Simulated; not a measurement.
**InGaAs2: a As vacancy**

What does a As vacancy do to the electrons of InGaAs2? The defect is relaxed in a supercell and its densities are compared with the perfect crystal's.

Method: DFT PBE, scalar-relativistic, plane waves, PAW.

### Step 1. The structure to begin with

Symmetry: P-4m2, No. 115, tetragonal system. Conventional cell: a = 4.225 Å, b = 4.225 Å, c = 5.962 Å, α = 90.00°, β = 90.00°, γ = 90.00°. Around In (site symmetry -4m2) lie 4 As at 2.65 Å. Ga (site symmetry -4m2) has 4 As at 2.52 Å as nearest neighbours. As (site symmetry 2mm) is surrounded by 2 Ga at 2.52 Å and 2 In at 2.65 Å.

Coordinates:

```xyz
64
Lattice="-8.4500 -8.4500 0.0000 8.4500 -8.4500 0.0000 0.0000 8.4500 11.9243" Properties=species:S:1:pos:R:3 pbc="T T T"
In   -4.2250   -4.2250    2.9811
In   -4.2250   -4.2250    8.9432
In   -4.2250    0.0000    8.9432
In   -4.2250   -8.4500    2.9811
In    0.0000   -4.2250    8.9432
In    0.0000  -12.6750    2.9811
In    0.0000    0.0000    2.9811
In    0.0000    0.0000    8.9432
In    0.0000   -8.4500    2.9811
In    0.0000   -8.4500    8.9432
In    0.0000    4.2250    8.9432
In    0.0000   -4.2250    2.9811
In    4.2250    0.0000    8.9432
In    4.2250   -8.4500    2.9811
In    4.2250   -4.2250    2.9811
In    4.2250   -4.2250    8.9432
Ga   -6.3375   -6.3375    0.0000
Ga    2.1125    2.1125    5.9621
Ga   -6.3375   -2.1125    5.9621
Ga    2.1125   -2.1125    0.0000
Ga   -2.1125   -6.3375    5.9621
Ga    6.3375   -6.3375    0.0000
Ga   -2.1125   -2.1125    0.0000
Ga   -2.1125   -2.1125    5.9621
Ga   -2.1125  -10.5625    0.0000
Ga    6.3375   -2.1125    5.9621
Ga   -2.1125    2.1125    5.9621
Ga   -2.1125   -6.3375    0.0000
Ga    2.1125   -2.1125    5.9621
Ga    2.1125  -10.5625    0.0000
Ga    2.1125   -6.3375    0.0000
Ga    2.1125   -6.3375    5.9621
As   -6.3375   -4.2250    4.5818
As   -6.3375    0.0000   10.5439
As   -2.1125   -4.2250    4.5818
As   -2.1125   -4.2250   10.5439
As   -2.1125    0.0000    4.5818
As   -2.1125    0.0000   10.5439
As   -2.1125   -8.4500    4.5818
As   -2.1125    4.2250   10.5439
As    2.1125   -4.2250   10.5439
As    2.1125    0.0000    4.5818
As    2.1125    0.0000   10.5439
As    2.1125   -8.4500    4.5818
As    2.1125    4.2250   10.5439
As    2.1125   -4.2250    4.5818
As    6.3375    0.0000   10.5439
As    6.3375   -4.2250    4.5818
As   -4.2250   -6.3375    7.3425
As   -4.2250   -2.1125    7.3425
As   -4.2250  -10.5625    1.3804
As   -4.2250   -6.3375    1.3804
As    0.0000  -14.7875    1.3804
As    0.0000   -2.1125    7.3425
As    0.0000  -10.5625    1.3804
As    0.0000  -10.5625    7.3425
As    0.0000    2.1125    7.3425
As    0.0000   -6.3375    1.3804
As    0.0000   -6.3375    7.3425
As    0.0000   -2.1125    1.3804
As    4.2250  -10.5625    1.3804
As    4.2250   -6.3375    1.3804
As    4.2250   -6.3375    7.3425
As    4.2250   -2.1125    7.3425
```

The runs take a perfect supercell of 64 atoms; the defect goes to fractional position (0.817, 0.067, 0.384).

### Step 2. The perfect supercell

input.yaml

```yaml
crystal:
  lattice:
    - [-8.450002, -8.450002, 0.0]
    - [8.450002, -8.450002, 0.0]
    - [0.0, 8.450002, 11.924296]
  atoms:
    - { symbol: In, position: [0.625, 0.125, 0.25] }
    - { symbol: In, position: [0.875, 0.375, 0.75] }
    - { symbol: In, position: [0.625, 0.125, 0.75] }
    - { symbol: In, position: [0.875, 0.375, 0.25] }
    - { symbol: In, position: [0.625, 0.625, 0.75] }
    - { symbol: In, position: [0.875, 0.875, 0.25] }
    - { symbol: In, position: [0.125, 0.125, 0.25] }
    - { symbol: In, position: [0.375, 0.375, 0.75] }
    - { symbol: In, position: [0.625, 0.625, 0.25] }
    - { symbol: In, position: [0.875, 0.875, 0.75] }
    - { symbol: In, position: [0.125, 0.125, 0.75] }
    - { symbol: In, position: [0.375, 0.375, 0.25] }
    - { symbol: In, position: [0.125, 0.625, 0.75] }
    - { symbol: In, position: [0.375, 0.875, 0.25] }
    - { symbol: In, position: [0.125, 0.625, 0.25] }
    - { symbol: In, position: [0.375, 0.875, 0.75] }
    - { symbol: Ga, position: [0.75, 0.0, 0.0] }
    - { symbol: Ga, position: [0.0, 0.25, 0.5] }
    - { symbol: Ga, position: [0.75, 0.0, 0.5] }
    - { symbol: Ga, position: [0.0, 0.25, 0.0] }
    - { symbol: Ga, position: [0.75, 0.5, 0.5] }
    - { symbol: Ga, position: [0.0, 0.75, 0.0] }
    - { symbol: Ga, position: [0.25, 0.0, 0.0] }
    - { symbol: Ga, position: [0.5, 0.25, 0.5] }
    - { symbol: Ga, position: [0.75, 0.5, 0.0] }
    - { symbol: Ga, position: [0.0, 0.75, 0.5] }
    - { symbol: Ga, position: [0.25, 0.0, 0.5] }
    - { symbol: Ga, position: [0.5, 0.25, 0.0] }
    - { symbol: Ga, position: [0.25, 0.5, 0.5] }
    - { symbol: Ga, position: [0.5, 0.75, 0.0] }
    - { symbol: Ga, position: [0.25, 0.5, 0.0] }
    - { symbol: Ga, position: [0.5, 0.75, 0.5] }
    - { symbol: As, position: [0.817119, 0.067119, 0.384238] }
    - { symbol: As, position: [0.817119, 0.067119, 0.884238] }
    - { symbol: As, position: [0.567119, 0.317119, 0.384238] }
    - { symbol: As, position: [0.817119, 0.567119, 0.884238] }
    - { symbol: As, position: [0.317119, 0.067119, 0.384238] }
    - { symbol: As, position: [0.567119, 0.317119, 0.884238] }
    - { symbol: As, position: [0.817119, 0.567119, 0.384238] }
    - { symbol: As, position: [0.317119, 0.067119, 0.884238] }
    - { symbol: As, position: [0.567119, 0.817119, 0.884238] }
    - { symbol: As, position: [0.067119, 0.317119, 0.384238] }
    - { symbol: As, position: [0.317119, 0.567119, 0.884238] }
    - { symbol: As, position: [0.567119, 0.817119, 0.384238] }
    - { symbol: As, position: [0.067119, 0.317119, 0.884238] }
    - { symbol: As, position: [0.317119, 0.567119, 0.384238] }
    - { symbol: As, position: [0.067119, 0.817119, 0.884238] }
    - { symbol: As, position: [0.067119, 0.817119, 0.384238] }
    - { symbol: As, position: [0.932881, 0.432881, 0.615762] }
    - { symbol: As, position: [0.682881, 0.182881, 0.615762] }
    - { symbol: As, position: [0.932881, 0.432881, 0.115762] }
    - { symbol: As, position: [0.682881, 0.182881, 0.115762] }
    - { symbol: As, position: [0.932881, 0.932881, 0.115762] }
    - { symbol: As, position: [0.432881, 0.432881, 0.615762] }
    - { symbol: As, position: [0.682881, 0.682881, 0.115762] }
    - { symbol: As, position: [0.932881, 0.932881, 0.615762] }
    - { symbol: As, position: [0.182881, 0.182881, 0.615762] }
    - { symbol: As, position: [0.432881, 0.432881, 0.115762] }
    - { symbol: As, position: [0.682881, 0.682881, 0.615762] }
    - { symbol: As, position: [0.182881, 0.182881, 0.115762] }
    - { symbol: As, position: [0.432881, 0.932881, 0.115762] }
    - { symbol: As, position: [0.182881, 0.682881, 0.115762] }
    - { symbol: As, position: [0.432881, 0.932881, 0.615762] }
    - { symbol: As, position: [0.182881, 0.682881, 0.615762] }
basis:
  ecutwfc: 420
  fft_grid_basis: typed
kpoints:
  mp_grid: { grid: [1, 1, 1] }
hamiltonian:
  xc: pbe
  pseudopotentials: { kind: paw }
scf:
  occupations: { method: gaussian, width: 0.05 }
output:
  forces: true
  stress: false
  eigenvalues: true
  bader: false
  write_density: true
  volumetric_format: npy
```

Launch:

```bash
$ dft run input.yaml --threads 8 --pin off --max-ram 16384MiB --backend cpu --events-out ev --progress --plain --runs-dir out
```

The program printed, cut to the lines that bear on the results:

```text
Warning: RAYON_NUM_THREADS=8 ignored (pool sized by the plan → 8); use --threads N
[...]
Pseudopotentials: kind: paw
Pseudopotential: In, paw, valence charge 13, recommended cutoff 420 eV (normal), In.paw
Pseudopotential: Ga, paw, valence charge 13, recommended cutoff 420 eV (normal), Ga.paw
Pseudopotential: As, paw, valence charge 15, recommended cutoff 420 eV (normal), As.paw
Functional definition: PBE
[...]
Crystal: 64 atoms, lattice volume = 1702.850 Å³
Basis set: ecut = 420 eV, 33395 PW (Γ), exchange–correlation on 160×160×200 points (8 copies of the dense FFT grid, shifted against one another)
Bands: 538, of which v1, the nominal top of the filled ones, is band 448 counted from 1 (447 counted from 0)
[...]
SCF converged after 8 iterations
Free energy (F): -305504.774529 eV
[...]
E sigma→0 (E₀):  -305504.745475 eV
Entropy (-TS):   -0.058109 eV (-0.908 meV/atom)
Fermi energy:    7.280757 eV
[...]
--- Forces (eV/Å), atoms counted from 1 ---
  atom   1  In     0.00000000     0.00000000     0.00000000
  atom   2  In     0.00000000     0.00000000    -0.00000000
  atom   3  In    -0.00000000    -0.00000000     0.00000000
  atom   4  In     0.00000000     0.00000000    -0.00000000
  atom   5  In     0.00000000     0.00000000     0.00000000
  atom   6  In     0.00000000     0.00000000     0.00000000
  atom   7  In     0.00000000     0.00000000    -0.00000000
  atom   8  In     0.00000000     0.00000000    -0.00000000
[...]
--- Band table (eV) ---
[...]
```

Wall time 25 s (8 threads of Arm Neoverse N1, shared host); peak memory 2.6 GiB.

### Step 3. Relaxing the defect cell

Atoms within 3.2 Å of the site are nudged at random by about 0.03 Å and given small starting moments, so that symmetry and spin can break.

input.yaml, as its differences from that of step 2:

```diff
@@ -6,3 +6,3 @@
   atoms:
-    - { symbol: In, position: [0.625, 0.125, 0.25] }
+    - { symbol: In, position: [0.6273916071, 0.125202704, 0.2518893758], spin: 0.5 }
     - { symbol: In, position: [0.875, 0.375, 0.75] }
@@ -11,3 +11,3 @@
     - { symbol: In, position: [0.625, 0.625, 0.75] }
-    - { symbol: In, position: [0.875, 0.875, 0.25] }
+    - { symbol: In, position: [0.8710274907, 0.876596942, 0.248383154], spin: 0.5 }
     - { symbol: In, position: [0.125, 0.125, 0.25] }
@@ -23,4 +23,4 @@
     - { symbol: Ga, position: [0.75, 0.0, 0.0] }
-    - { symbol: Ga, position: [0.0, 0.25, 0.5] }
-    - { symbol: Ga, position: [0.75, 0.0, 0.5] }
+    - { symbol: Ga, position: [0.0075995607, 0.2542324085, 0.5002939088], spin: 0.5 }
+    - { symbol: Ga, position: [0.7504844291, -0.0004623579, 0.4999893147], spin: 0.5 }
     - { symbol: Ga, position: [0.0, 0.25, 0.0] }
@@ -38,3 +38,2 @@
     - { symbol: Ga, position: [0.5, 0.75, 0.5] }
-    - { symbol: As, position: [0.817119, 0.067119, 0.384238] }
     - { symbol: As, position: [0.817119, 0.067119, 0.884238] }
@@ -70,2 +69,4 @@
     - { symbol: As, position: [0.182881, 0.682881, 0.615762] }
+magnetization:
+  spin_polarized: true
 basis:
@@ -83,5 +84,10 @@
   stress: false
-  eigenvalues: true
+  eigenvalues: false
   bader: false
-  write_density: true
+  write_density: false
   volumetric_format: npy
+  populations: true
+relax:
+  adjacent_minimum: "off"
+  max_steps: 30
+  f_tol: 0.05
```

Launch:

```bash
$ dft run input.yaml --threads 8 --pin off --max-ram 16384MiB --backend cpu --events-out ev --progress --plain --runs-dir out
```

The program printed:

```text
settings of this run that can trade accuracy for cost: output.eigenvalues: false. Do not mix this run's numbers with those of runs without the same settings; the input reference describes each key
Warning: RAYON_NUM_THREADS=8 ignored (pool sized by the plan → 8); use --threads N
Engine: dft, aarch64-unknown-linux-gnu
[... 5 set-up lines as earlier in the session ...]
  parameter kappa = 0.804
  parameter beta = 0.06672455060314922
  exchange = pbe_x(kappa = kappa, mu = beta*pi^2/3)
  correlation = pbe_c(beta = beta)
Crystal: 63 atoms, lattice volume = 1702.850 Å³
Basis set: ecut = 420 eV, 33395 PW (Γ), exchange–correlation on 160×160×200 points (8 copies of the dense FFT grid, shifted against one another)
Bands: 530, of which v1, the nominal top of the filled ones, is band 441 counted from 1 (440 counted from 0)
Symmetry: 1 space group operations
Space group: P1 (ITA 1), of the structure as read, at distance tolerance 1.2e-4 Å
Magnetic group: BNS 1.1 (UNI 1), of the structure as read, at distance tolerance 1.2e-4 Å
k-points: 1
Non-local potential: In, projectors of the file, l = 0: 2, l = 1: 2, l = 2: 2, l = 3: 2
Non-local potential: Ga, projectors of the file, l = 0: 2, l = 1: 2, l = 2: 3, l = 3: 1
Non-local potential: As, projectors of the file, l = 0: 2, l = 1: 2, l = 2: 3, l = 3: 1
PAW form: soft (Blöchl's): semilocal exchange-correlation on the pseudo side does not see the compensation charge
PAW one-centre angular grid: In, 590 points (default); XC on 64 Gauss nodes
PAW one-centre angular grid: Ga, 590 points (default); XC on 64 Gauss nodes
PAW one-centre angular grid: As, 590 points (default); XC on 64 Gauss nodes
Initial density: superposition of atomic densities (chi_scale 0.1, normalization cell)
Starting moments: Σ|m| = 2 μB on 4 of 63 sites
Initial wavefunctions: pseudopotential atomic-orbital guess
Functional: x = pbe(κ = 0.804, μ = 0.2195149727645171), c = pbe(β = 0.06672455060314922)
SCF iter   1: F=—  HF=-300653.733828 eV  |F-HF|=—  |Δ(HF+E_count)|=         —  Δρ=1.86e-2 (↑1.86e-2 ↓1.86e-2)  dr2=2.91e1  dr2_m=1.28e0  M=0.291 μB ∫|m|=0.396 μB  β_m=0.30  ethr=3.10e-3  ⟨swp⟩=6.0  Hψ=3998  notcnv=0
preconditioner: auto → Kerker (q_TF=auto, 2.445 Å⁻¹)  [metal: Δε(μ)=0.026 eV  Ē_g=13.495 eV  σ=0.050 eV  W_gap=0.29  n_scr=436 (ndim 8)  ℏωp=21.5 eV  f_vac=0.018  D(μ)=21.05/eV (n_scr^D=104)]
spin=Collinear: Kerker preconditioning applied to the charge; magnetization (m = ρ↑ − ρ↓) channel mixes plain (no charge-response kernel on spin).
SCF iter   2: F=—  HF=-300650.529259 eV  |F-HF|=—  |Δ(HF+E_count)|=    3.20e0  Δρ=1.43e-2 (↑1.41e-2 ↓1.43e-2)  dr2=1.72e1  dr2_m=6.42e-1  M=0.264 μB ∫|m|=0.358 μB  β_m=0.30  ethr=3.10e-3  ⟨swp⟩=1.5  Hψ=1221  notcnv=0  defer=85
SCF iter   3: F=—  HF=-300647.100690 eV  |F-HF|=—  |Δ(HF+E_count)|=    3.43e0  Δρ=5.82e-3 (↑5.47e-3 ↓5.82e-3)  dr2=1.09e0  dr2_m=3.20e-1  M=0.218 μB ∫|m|=0.311 μB  β_m=0.30  ethr=1.96e-3  ⟨swp⟩=3.0  Hψ=1262  notcnv=0  defer=164
SCF iter   4: F=—  HF=-300646.882890 eV  |F-HF|=—  |Δ(HF+E_count)|=   2.18e-1  Δρ=3.97e-3 (↑3.97e-3 ↓3.51e-3)  dr2=3.87e-1  dr2_m=1.59e-1  M=0.200 μB ∫|m|=0.280 μB  β_m=0.30  ethr=1.24e-4  ⟨swp⟩=2.0  Hψ=2116  notcnv=0  defer=164
SCF iter   5: F=—  HF=-300646.965849 eV  |F-HF|=—  |Δ(HF+E_count)|=   8.30e-2  Δρ=2.83e-3 (↑2.83e-3 ↓2.49e-3)  dr2=1.49e-1  dr2_m=7.94e-2  M=0.183 μB ∫|m|=0.253 μB  β_m=0.30  ethr=4.39e-5  ⟨swp⟩=2.0  Hψ=1322  notcnv=0  defer=164
SCF iter   6: F=—  HF=-300647.014958 eV  |F-HF|=—  |Δ(HF+E_count)|=   4.91e-2  Δρ=1.83e-3 (↑1.76e-3 ↓1.83e-3)  dr2=4.76e-2  dr2_m=3.95e-2  M=0.169 μB ∫|m|=0.230 μB  β_m=0.30  ethr=1.69e-5  ⟨swp⟩=2.0  Hψ=1792  notcnv=0  defer=164
[... 151 lines left out ...]
    - { symbol: As, position: [0.5674518913553457, 0.8174703643060275, 0.8847078792903541] }
    - { symbol: As, position: [0.07067039479387559, 0.3206160788330086, 0.3799898811170315] }
    - { symbol: As, position: [0.3156505499854472, 0.5655899021808161, 0.8820753854963062] }
    - { symbol: As, position: [0.5595286567318347, 0.8094983932504645, 0.3799999772769868] }
    - { symbol: As, position: [0.0699234271184796, 0.3198575580506626, 0.8895721061865141] }
    - { symbol: As, position: [0.31571067046243345, 0.5656223868442922, 0.3811593930367343] }
    - { symbol: As, position: [0.0686834095827582, 0.8186778443760738, 0.8872232030766543] }
    - { symbol: As, position: [0.05531551876217125, 0.8253291812052396, 0.3804682983142859] }
    - { symbol: As, position: [0.9303082328331795, 0.43095372024796963, 0.614348104429623] }
    - { symbol: As, position: [0.6836337811488695, 0.18418654657891173, 0.6142959439802058] }
    - { symbol: As, position: [0.9316908563857431, 0.4333175083416112, 0.11486260470067618] }
    - { symbol: As, position: [0.6841071839564657, 0.17938582054230662, 0.11610311215850758] }
    - { symbol: As, position: [0.9293504557864458, 0.9340920402332384, 0.11605194560029942] }
    - { symbol: As, position: [0.4330016306480439, 0.43206236956084376, 0.6138412042058572] }
    - { symbol: As, position: [0.6821182374294222, 0.6868504644360788, 0.1160413245331028] }
    - { symbol: As, position: [0.9341878119846312, 0.9336653950202993, 0.6142897928752312] }
    - { symbol: As, position: [0.1808405763416818, 0.18029499249047146, 0.6142821575439017] }
    - { symbol: As, position: [0.43338743184323336, 0.43176109410971986, 0.11491560743810346] }
    - { symbol: As, position: [0.6819791101957424, 0.6810116343692434, 0.6138613309451918] }
    - { symbol: As, position: [0.18331455422119075, 0.18167359770274372, 0.11488334930387614] }
    - { symbol: As, position: [0.4368755127405976, 0.9321682568301116, 0.11608425086192686] }
    - { symbol: As, position: [0.18174047653362121, 0.6833598548490196, 0.11491963030925073] }
    - { symbol: As, position: [0.43103086368012555, 0.9319554528144568, 0.6138463646907522] }
    - { symbol: As, position: [0.18205839659180909, 0.6829724735667585, 0.6138121991381873] }
--- Löwdin populations: 63 sites ---
  site symbol       q [e]    m [muB]
     0     In     12.8241    -0.0000
     1     In     12.7157    -0.0000
     2     In     12.7302    -0.0000
     3     In     12.7231    -0.0000
     4     In     12.7217    -0.0000
     5     In     12.8235    -0.0000
     6     In     12.7230    -0.0000
     7     In     12.7303    -0.0000
     8     In     12.7230    -0.0000
     9     In     12.7302    -0.0000
    10     In     12.7157    -0.0000
    11     In     12.7285    -0.0000
    12     In     12.7302    -0.0000
    13     In     12.7230    -0.0000
    14     In     12.7286    -0.0000
    15     In     12.7218    -0.0000
    16     Ga     12.9243    -0.0000
    17     Ga     12.8620    -0.0000
    18     Ga     12.8622    -0.0000
    19     Ga     12.9162    -0.0000
    20     Ga     12.9194    -0.0000
    21     Ga     12.9187    -0.0000
    22     Ga     12.9188    -0.0000
    23     Ga     12.9194    -0.0000
    24     Ga     12.9187    -0.0000
    25     Ga     12.9195    -0.0000
    26     Ga     12.9194    -0.0000
    27     Ga     12.9188    -0.0000
    28     Ga     12.9243    -0.0000
    29     Ga     12.9243    -0.0000
    30     Ga     12.9162    -0.0000
    31     Ga     12.9243    -0.0000
    32     As     15.1459    -0.0000
    33     As     15.1190    -0.0000
    34     As     15.1461    -0.0000
    35     As     15.1522    -0.0000
    36     As     15.1416     0.0000
    37     As     15.1522    -0.0000
    38     As     15.1460    -0.0000
    39     As     15.1557    -0.0000
    40     As     15.1364    -0.0000
    41     As     15.1458    -0.0000
    42     As     15.1364    -0.0000
    43     As     15.1505    -0.0000
    44     As     15.1235     0.0000
    45     As     15.1416     0.0000
    46     As     15.1192    -0.0000
    47     As     15.1357    -0.0000
    48     As     15.1357    -0.0000
    49     As     15.1484    -0.0000
    50     As     15.1371    -0.0000
    51     As     15.1371    -0.0000
    52     As     15.1497    -0.0000
    53     As     15.1371    -0.0000
    54     As     15.1357    -0.0000
    55     As     15.1358    -0.0000
    56     As     15.1484    -0.0000
    57     As     15.1497    -0.0000
    58     As     15.1484    -0.0000
    59     As     15.1371    -0.0000
    60     As     15.1484    -0.0000
    61     As     15.1497    -0.0000
    62     As     15.1497    -0.0000
  spilling = 0.001368 (of n_electrons = 881.000000)
settings of this run that can trade accuracy for cost: output.eigenvalues: false. Do not mix this run's numbers with those of runs without the same settings; the input reference describes each key
```

It took 4.4 min on 8 threads of Arm Neoverse N1, shared host; peak memory 4.5 GiB.

```
step  energy from step 1 (eV)  largest force component (eV/Å)
   1                    0.000                           0.428
   2                   -0.150                           0.364
   3                   -0.230                           0.171
   4                   -0.274                           0.099
   5                   -0.294                           0.068
   6                   -0.297                           0.020
```

(Part 1 of 3 ends here.)
